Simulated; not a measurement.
# SiAs+ (triplet): one geometry, many settings

What do other methods and options give for SiAs+ (triplet) at this geometry, and how long do they take?

The runs use an electronic-structure code, Gaussian basis; the settings change from run to run.

9 further runs of the same task are left out: 4 that didn't finish, 5 set aside as unsound or not needed.

### 1 What is computed

The geometry is a PBE0/def2-TZVP stationary point (not a proven minimum) of the parent state, kept for this charge and spin. No spin-orbit coupling is included. The filled d shell of As may be among the frozen orbitals whatever the setting's name suggests; the logs give the count.

2 atoms, charge 1, spin multiplicity 3.

Atoms are counted from 1 here; the program's logs count them from 0.

Bond lengths: Si1–As2 2.340 Å.

### 2 BCCD/cc-pVDZ

The input, in.yaml:

```yaml
crystal:
  periodic: [false, false, false]
  atoms:
    - {symbol: Si, position_ang: [0.000000, 0.000000, 0.000000]}
    - {symbol: As, position_ang: [0.000000, 0.000000, 2.339600]}
basis:
  gaussian: {orbitals: cc-pVDZ, fitting: {mean_field: def2-universal-jkfit}}
total_charge: 1
magnetization: {spin_polarized: true, initial_magnetization: 2}
hamiltonian: {xc: {name: PBE0}}
correlation: {method: bccd, electrons: outside_noble_gas, diis_vectors: 12}
output: {forces: true}
```

Started as:

```console
$ dft run in.yaml --threads 1 --pin off --events-out ev --progress --plain --max-ram 2393MiB
```

The log of the run, cut to the lines that bear on the results:

```text
Functional definition: PBE0
  name "PBE0"
  cite "Adamo & Barone, J. Chem. Phys. 110, 6158 (1999) doi:10.1063/1.478522"
  cite "Perdew, Burke & Ernzerhof, Phys. Rev. Lett. 77, 3865 (1996) doi:10.1103/PhysRevLett.77.3865"
  parent pbe
[...]
394 factors; integrals over basis functions are off by at most 1.8e-2 eV
[...]
mean field -68696.92527944 eV, -2524.5654395710 hartree, gradient 2.6e-6 eV, S^2 2.005115; 4 other end points of the search recorded, 0 dependent functions left out
19 core orbitals not correlated: weight in the atoms' cores, before any rotation towards them, 1.000 or more for the frozen orbitals, at most 0.000 for the correlated occupied ones
reference -68648.02363872 eV, -2522.7683374214 hartree; 5, 3 occupied and 21, 23 virtual orbitals, 394 factors
second order -3.56253862 eV of doubles, -0.16690866 eV of singles
cycle   1  -4.17117197 eV  change   -4.5e-1 eV  update   7.9e-2
[...]
cycle  14  -4.41648819 eV  change   -8.6e-9 eV  update   2.0e-7
[...]
Total energy: -68652.44012691 eV, -2522.9306403688 hartree
Atom 0 at     0.000000     0.000000     0.000000 Å, force    -0.000000     0.000000    -0.207497 eV/Å
Atom 1 at     0.000000     0.000000     2.339600 Å, force    -0.000000     0.000000     0.207497 eV/Å
Dipole moment:    -0.000000    -0.000000    -0.725621 e Å
```

Run time: 3.8 s. Hardware: 1 thread of Arm Neoverse V2, shared host.

From the report: ⟨S²⟩ of the determinant 2.005 (pure triplet: 2.00); correlation -4.4165 eV; largest double amplitude 0.07.

### 3 HF/def2-mTZVP

The input, in.yaml:

```yaml
crystal:
  periodic: [false, false, false]
  atoms:
    - {symbol: Si, position_ang: [0.000000, 0.000000, 0.000000]}
    - {symbol: As, position_ang: [0.000000, 0.000000, 2.339600]}
basis:
  gaussian: {orbitals: def2-mTZVP}
total_charge: 1
magnetization: {spin_polarized: true, initial_magnetization: 2}
hamiltonian: {xc: hf}
output: {orbitals: {seedname: orbitals}}
```

Launched as before.

The log of the run, cut to the lines that bear on the results:

```text
Functional definition: HF
  name "HF"
  cite "Fock, Z. Phys. 61, 126 (1930) doi:10.1007/BF01340294"
  parent pbe
[...]
554 factors; integrals over basis functions are off by at most 9.5e-4 eV
[...]
mean field -68649.01512556 eV, -2522.8047738905 hartree, gradient 5.6e-6 eV, S^2 2.065032; 7 other end points of the search recorded, 0 dependent functions left out
reference -68649.01512556 eV, -2522.8047738905 hartree; 24, 22 occupied and 34, 36 virtual orbitals, 554 factors
Total energy: -68649.01512556 eV, -2522.8047738905 hartree
```

Wall time 4.8 s (1 thread of Arm Neoverse V2, shared host).

From the report: ⟨S²⟩ of the determinant 2.065 (pure triplet: 2.00).

### 4 MP2 on UHF/cc-pVDZ

The input, in.yaml:

```yaml
crystal:
  periodic: [false, false, false]
  atoms:
    - {symbol: Si, position_ang: [0.000000, 0.000000, 0.000000]}
    - {symbol: As, position_ang: [0.000000, 0.000000, 2.339600]}
basis:
  gaussian: {orbitals: cc-pVDZ}
total_charge: 1
magnetization: {spin_polarized: true, initial_magnetization: 2}
correlation: {method: mp2, electrons: valence}
scf: {lower_state_search: off}
output: {forces: true}
```

Same command.

The log of the run, cut to the lines that bear on the results:

```text
Functional definition: HF
  name "HF"
  cite "Fock, Z. Phys. 61, 126 (1930) doi:10.1007/BF01340294"
  parent pbe
[...]
514 factors; integrals over basis functions are off by at most 1.1e-3 eV
[...]
mean field -68648.41816897 eV, -2522.7828361407 hartree, gradient 1.9e-6 eV, S^2 2.053440; 0 other end points of the search recorded, 0 dependent functions left out
14 core orbitals not correlated: weight in the atoms' cores, before any rotation towards them, 1.000 or more for the frozen orbitals, at most 0.000 for the correlated occupied ones
reference -68648.41816897 eV, -2522.7828361407 hartree; 10, 8 occupied and 21, 23 virtual orbitals, 514 factors
second order -3.67991602 eV of doubles, -0.00000000 eV of singles
[...]
Total energy: -68652.09808500 eV, -2522.9180705602 hartree
Atom 0 at     0.000000     0.000000     0.000000 Å, force    -0.000000     0.000000     0.300972 eV/Å
Atom 1 at     0.000000     0.000000     2.339600 Å, force     0.000000     0.000000    -0.300972 eV/Å
Dipole moment:    -0.135629    -0.000000    -0.666799 e Å
Checks for a lower state left out: starts, cluster_reference, orbital_swaps, neighbouring_geometries, increment
```

Wall time 1.5 s (1 thread of Arm Neoverse V2, shared host).

From the report: ⟨S²⟩ of the determinant 2.053 (pure triplet: 2.00).

### 5 CCSD(T) on ROHF/def2-SVP

The input, in.yaml:

```yaml
crystal:
  periodic: [false, false, false]
  atoms:
    - {symbol: Si, position_ang: [0.000000, 0.000000, 0.000000]}
    - {symbol: As, position_ang: [0.000000, 0.000000, 2.339600]}
basis:
  gaussian: {orbitals: def2-SVP}
total_charge: 1
magnetization: {spin_polarized: false, initial_magnetization: 2}
correlation: {method: ccsd_t, electrons: valence, diis_vectors: 1}
```

The command is unchanged.

The log of the run, cut to the lines that bear on the results:

```text
Functional definition: HF
  name "HF"
  cite "Fock, Z. Phys. 61, 126 (1930) doi:10.1007/BF01340294"
  parent pbe
[...]
482 factors; integrals over basis functions are off by at most 9.8e-4 eV
[...]
mean field -68638.89887839 eV, -2522.4330086640 hartree, gradient 1.6e-6 eV, S^2 2.000000; 17 other end points of the search recorded, 0 dependent functions left out
[...]
determinant -68638.89887839 eV, -2522.4330086640 hartree, with singles and doubles -68646.26863866 eV, -2522.7038423588 hartree
determinant -68637.70840739 eV, -2522.3892596617 hartree, with singles and doubles -68645.64740245 eV, -2522.6810123489 hartree
determinant -68636.09159427 eV, -2522.3298428755 hartree, with singles and doubles -68643.27209439 eV, -2522.5937213879 hartree
determinant -68635.43979386 eV, -2522.3058896524 hartree, with singles and doubles -68642.73423022 eV, -2522.5739552442 hartree
14 core orbitals not correlated: weight in the atoms' cores, before any rotation towards them, 1.000 or more for the frozen orbitals, at most 0.000 for the correlated occupied ones
reference -68638.89887839 eV, -2522.4330086640 hartree; 10, 8 occupied and 26, 28 virtual orbitals, 482 factors
second order -6.70401390 eV of doubles, -0.06618944 eV of singles
cycle   1  -7.36780553 eV  change    2.0e-3 eV  update   1.0e-3
[...]
cycle   8  -7.36775381 eV  change   -9.1e-6 eV  update   6.7e-6
perturbative correction -0.24965145 eV, -0.0091745214 hartree
Total energy: -68646.51628364 eV, -2522.7129431437 hartree
```

Wall time 11 s (1 thread of Arm Neoverse V2, shared host).

From the report: correlation -7.6174 eV; T1 0.020; largest double amplitude 0.08.

### 6 CCSD/cc-pVDZ

The input, in.yaml:

```yaml
crystal:
  periodic: [false, false, false]
  atoms:
    - {symbol: Si, position_ang: [0.000000, 0.000000, 0.000000]}
    - {symbol: As, position_ang: [0.000000, 0.000000, 2.339600]}
basis:
  gaussian: {orbitals: cc-pVDZ}
total_charge: 1
magnetization: {spin_polarized: false, initial_magnetization: 2}
hamiltonian: {xc: {name: PBE}}
correlation: {method: ccsd, electrons: outside_noble_gas, diis_vectors: 2}
scf: {lower_state_search: full}
output: {forces: true}
```

Same command.

The log of the run, cut to the lines that bear on the results:

```text
Functional definition: PBE
  name "PBE"
  cite "Perdew, Burke & Ernzerhof, Phys. Rev. Lett. 77, 3865 (1996) doi:10.1103/PhysRevLett.77.3865"
  parent pbe
[...]
514 factors; integrals over basis functions are off by at most 1.1e-3 eV
[...]
mean field -68694.57227173 eV, -2524.4789681327 hartree, gradient 8.4e-6 eV, S^2 2.000000; 13 other end points of the search recorded, 0 dependent functions left out
[...]
19 core orbitals not correlated: weight in the atoms' cores, before any rotation towards them, 1.000 or more for the frozen orbitals, at most 0.000 for the correlated occupied ones
reference -68647.64618045 eV, -2522.7544660858 hartree; 5, 3 occupied and 21, 23 virtual orbitals, 514 factors
second order -3.68476841 eV of doubles, -0.31294515 eV of singles
cycle   1  -4.39591419 eV  change   -4.1e-1 eV  update   7.7e-2
[...]
cycle  16  -4.63966208 eV  change   -2.2e-7 eV  update   1.3e-7
[...]
Total energy: -68652.28584254 eV, -2522.9249705225 hartree
Atom 0 at     0.000000     0.000000     0.000000 Å, force    -0.000000     0.000000    -0.178323 eV/Å
Atom 1 at     0.000000     0.000000     2.339600 Å, force     0.000000     0.000000     0.178323 eV/Å
Dipole moment:     0.000000    -0.000000    -0.725030 e Å
```

Run time: 12 s. Hardware: 1 thread of Arm Neoverse V2, shared host.

From the report: correlation -4.6397 eV; T1 0.031; largest double amplitude 0.07. The orbitals are Kohn-Sham ones, so correlation energy and T1 don't compare with those on Hartree-Fock orbitals.

### 7 CCSD(T) on UHF/6-31G

The input, in.yaml:

```yaml
crystal:
  periodic: [false, false, false]
  atoms:
    - {symbol: Si, position_ang: [0.000000, 0.000000, 0.000000]}
    - {symbol: As, position_ang: [0.000000, 0.000000, 2.339600]}
basis:
  gaussian: {orbitals: 6-31G}
total_charge: 1
magnetization: {spin_polarized: true, initial_magnetization: 2}
correlation: {method: ccsd_t, electrons: outside_noble_gas, diis_vectors: 1}
output: {forces: true}
```

The command is unchanged.

The log of the run, cut to the lines that bear on the results:

```text
Functional definition: HF
  name "HF"
  cite "Fock, Z. Phys. 61, 126 (1930) doi:10.1007/BF01340294"
  parent pbe
[...]
390 factors; integrals over basis functions are off by at most 4.1e-4 eV
[...]
mean field -68638.47234407 eV, -2522.4173338171 hartree, gradient 8.2e-6 eV, S^2 2.183732; 31 other end points of the search recorded, 0 dependent functions left out
determinant -68638.47234407 eV, -2522.4173338171 hartree, with singles and doubles -68640.73936421 eV, -2522.5006452707 hartree
determinant -68638.45501604 eV, -2522.4166970236 hartree, with singles and doubles -68640.76317733 eV, -2522.5015203865 hartree
determinant -68638.34867084 eV, -2522.4127889095 hartree, with singles and doubles -68640.61876513 eV, -2522.4962133361 hartree
determinant -68638.34847610 eV, -2522.4127817530 hartree, with singles and doubles -68640.62186014 eV, -2522.4963270757 hartree
[...]
determinant -68637.63724089 eV, -2522.3866443411 hartree, with singles and doubles -68640.64159926 eV, -2522.4970524749 hartree
[...]
19 core orbitals not correlated: weight in the atoms' cores, before any rotation towards them, 0.999 or more for the frozen orbitals, at most 0.000 for the correlated occupied ones
reference -68638.45501604 eV, -2522.4166970236 hartree; 5, 3 occupied and 18, 20 virtual orbitals, 390 factors
second order -1.70309956 eV of doubles, -0.00000000 eV of singles
cycle   1  -2.31843853 eV  change   -1.4e-6 eV  update   2.3e-6
[...]
cycle   3  -2.31844012 eV  change   -3.9e-7 eV  update   7.2e-7
perturbative correction -0.07192894 eV, -0.0026433398 hartree
[...]
Total energy: -68640.84538509 eV, -2522.5045414661 hartree
Atom 0 at     0.000000     0.000000     0.000000 Å, force    -0.000000     0.000000    -1.659131 eV/Å
Atom 1 at     0.000000     0.000000     2.339600 Å, force     0.000000    -0.000000     1.659131 eV/Å
Dipole moment:    -0.000009     0.000000    -0.754348 e Å
```

Run time: 15 s. Hardware: 1 thread of Arm Neoverse V2, shared host.

From the report: ⟨S²⟩ of the determinant 2.012 (pure triplet: 2.00); correlation -2.3904 eV; T1 0.041; largest double amplitude 0.09.

### 8 BCCD(T)/def2-SVP

The input, in.yaml:

```yaml
crystal:
  periodic: [false, false, false]
  atoms:
    - {symbol: Si, position_ang: [0.000000, 0.000000, 0.000000]}
    - {symbol: As, position_ang: [0.000000, 0.000000, 2.339600]}
basis:
  gaussian: {orbitals: def2-SVP}
total_charge: 1
magnetization: {spin_polarized: false, initial_magnetization: 2}
hamiltonian: {xc: {name: PBE0}}
correlation: {method: bccd_t, electrons: outside_noble_gas}
accuracy: high
output: {forces: true}
```

The command is unchanged.

The log of the run, cut to the lines that bear on the results:

```text
Functional definition: PBE0
  name "PBE0"
  cite "Adamo & Barone, J. Chem. Phys. 110, 6158 (1999) doi:10.1063/1.478522"
  cite "Perdew, Burke & Ernzerhof, Phys. Rev. Lett. 77, 3865 (1996) doi:10.1103/PhysRevLett.77.3865"
  parent pbe
[...]
783 factors; integrals over basis functions are off by at most 4.6e-9 eV
[...]
mean field -68687.55855475 eV, -2524.2212187876 hartree, gradient 1.5e-8 eV, S^2 2.000000; 2 other end points of the search recorded, 0 dependent functions left out
[...]
19 core orbitals not correlated: weight in the atoms' cores, before any rotation towards them, 1.000 or more for the frozen orbitals, at most 0.000 for the correlated occupied ones
reference -68638.52623737 eV, -2522.4193143591 hartree; 5, 3 occupied and 26, 28 virtual orbitals, 783 factors
second order -3.63614477 eV of doubles, -0.21019887 eV of singles
cycle   1  -4.28911546 eV  change   -4.5e-1 eV  update   7.8e-2
[...]
cycle  24  -4.52874334 eV  change  -7.9e-12 eV  update  7.8e-10
perturbative correction -0.18533750 eV, -0.0068110275 hartree
[...]
Total energy: -68643.24031820 eV, -2522.5925536346 hartree
Atom 0 at     0.000000     0.000000     0.000000 Å, force    -0.000000     0.000000    -0.198709 eV/Å
Atom 1 at     0.000000     0.000000     2.339600 Å, force    -0.000000    -0.000000     0.198709 eV/Å
Dipole moment:     0.000000    -0.000000    -0.703857 e Å
```

Run time: 14 s. Hardware: 1 thread of Arm Neoverse V2, shared host.

From the report: correlation -4.7141 eV; largest double amplitude 0.08.

### 9 CASSCF(2,6)/def2-SVP

Changes to in.yaml since step 8:

```diff
@@ -9,5 +9,3 @@
 magnetization: {spin_polarized: false, initial_magnetization: 2}
-hamiltonian: {xc: {name: PBE0}}
-correlation: {method: bccd_t, electrons: outside_noble_gas}
+correlation: {active_space: {window: {electrons: 2, orbitals: 6}}}
 accuracy: high
-output: {forces: true}
```

The command is unchanged.

The log of the run, cut to the lines that bear on the results:

```text
Functional definition: HF
  name "HF"
  cite "Fock, Z. Phys. 61, 126 (1930) doi:10.1007/BF01340294"
  parent pbe
[...]
783 factors; integrals over basis functions are off by at most 4.6e-9 eV
[...]
mean field -68638.89892418 eV, -2522.4330103468 hartree, gradient 1.5e-8 eV, S^2 2.000000; 10 other end points of the search recorded, 0 dependent functions left out
reference -68638.89892418 eV, -2522.4330103468 hartree; 24, 22 occupied and 26, 28 virtual orbitals, 783 factors
state -68639.09763187 eV, -2522.4403127199 hartree
Total energy: -68639.09763187 eV, -2522.4403127199 hartree
```

Run time: 8 s. Hardware: 1 thread of Arm Neoverse V2, shared host.

From the report: 36 determinants; active occupations 0.99, 0.99, 0.01, 0.01, 0.00, 0.00.

### 10 BCCD(T) on UHF/6-31G

The input, in.yaml:

```yaml
crystal:
  periodic: [false, false, false]
  atoms:
    - {symbol: Si, position_ang: [0.000000, 0.000000, 0.000000]}
    - {symbol: As, position_ang: [0.000000, 0.000000, 2.339600]}
basis:
  gaussian: {orbitals: 6-31G}
total_charge: 1
magnetization: {spin_polarized: true, initial_magnetization: 2}
correlation: {method: bccd_t, electrons: outside_noble_gas}
accuracy: high
scf: {lower_state_search: light}
output: {forces: true}
```

Same command.

The log of the run, cut to the lines that bear on the results:

```text
Functional definition: HF
  name "HF"
  cite "Fock, Z. Phys. 61, 126 (1930) doi:10.1007/BF01340294"
  parent pbe
[...]
670 factors; integrals over basis functions are off by at most 4.5e-9 eV
[...]
mean field -68638.47262214 eV, -2522.4173440360 hartree, gradient 1.7e-8 eV, S^2 2.183753; 28 other end points of the search recorded, 0 dependent functions left out
determinant -68638.47262214 eV, -2522.4173440360 hartree, with singles and doubles -68640.73969307 eV, -2522.5006573559 hartree
determinant -68638.45528629 eV, -2522.4167069550 hartree, with singles and doubles -68640.76350728 eV, -2522.5015325120 hartree
determinant -68638.34893504 eV, -2522.4127986189 hartree, with singles and doubles -68640.61913732 eV, -2522.4962270138 hartree
determinant -68638.34874098 eV, -2522.4127914871 hartree, with singles and doubles -68640.62222695 eV, -2522.4963405556 hartree
[...]
determinant -68637.63764238 eV, -2522.3866590958 hartree, with singles and doubles -68640.64196277 eV, -2522.4970658336 hartree
19 core orbitals not correlated: weight in the atoms' cores, before any rotation towards them, 1.000 or more for the frozen orbitals, at most 0.000 for the correlated occupied ones
reference -68638.47262214 eV, -2522.4173440360 hartree; 5, 3 occupied and 18, 20 virtual orbitals, 670 factors
second order -1.59987813 eV of doubles, -0.00000000 eV of singles
cycle   1  -2.31773544 eV  change   -1.6e-2 eV  update   3.5e-2
[...]
cycle  38  -2.28190567 eV  change   4.7e-11 eV  update  7.9e-10
perturbative correction -0.08893529 eV, -0.0032683117 hartree
[...]
Total energy: -68640.84346310 eV, -2522.5044708342 hartree
Atom 0 at     0.000000     0.000000     0.000000 Å, force     0.000000     0.000000    -1.654516 eV/Å
Atom 1 at     0.000000     0.000000     2.339600 Å, force    -0.000000    -0.000000     1.654516 eV/Å
Dipole moment:    -0.002412    -0.000000    -0.757086 e Å
```

Wall time 23 s (1 thread of Arm Neoverse V2, shared host).

From the report: ⟨S²⟩ of the determinant 2.184 (pure triplet: 2.00); correlation -2.3708 eV; largest double amplitude 0.08.

### 11 All runs side by side

Where basis and cores are those of an earlier UCCSDT(Q)/cc-pVDZ run (-68652.8140 eV), and the state is the same kind, the miss against it is given.

```tsv
level	correlated	functions	energy (eV)	from UCCSDT(Q) (meV)	time
BCCD/cc-pVDZ (on PBE0 orbitals)	outside noble gas	45	-68652.4401	373.9	3.8 s
HF/def2-mTZVP		58	-68649.0151		4.8 s
MP2 on UHF/cc-pVDZ	valence	45	-68652.0981		1.5 s
CCSD(T) on ROHF/def2-SVP	valence	50	-68646.5163		11 s
CCSD/cc-pVDZ (on PBE orbitals)	outside noble gas	45	-68652.2858	528.1	12 s
CCSD(T) on UHF/6-31G	outside noble gas	42	-68640.8454		15 s
BCCD(T)/def2-SVP (on PBE0 orbitals)	outside noble gas	50	-68643.2403		14 s
CASSCF(2,6)/def2-SVP		50	-68639.0976		8 s
BCCD(T) on UHF/6-31G	outside noble gas	42	-68640.8435		23 s
```

### 12 Outcome

| quantity | value |
| --- | --- |
| runs | 9 |
| quickest | MP2 on UHF/cc-pVDZ, 1.5 s |
| slowest | BCCD(T) on UHF/6-31G, 23 s |

In words: Total energies in different bases, with other cores or another treatment of relativity can't be set against each other. BCCD(T) on UHF/6-31G took 16 times as long as MP2 on UHF/cc-pVDZ; the jobs differ in more than the method. Among the correlated runs with a miss given, it spans +374 to +528 meV. Cores frozen from Kohn-Sham orbitals shift the total energy.
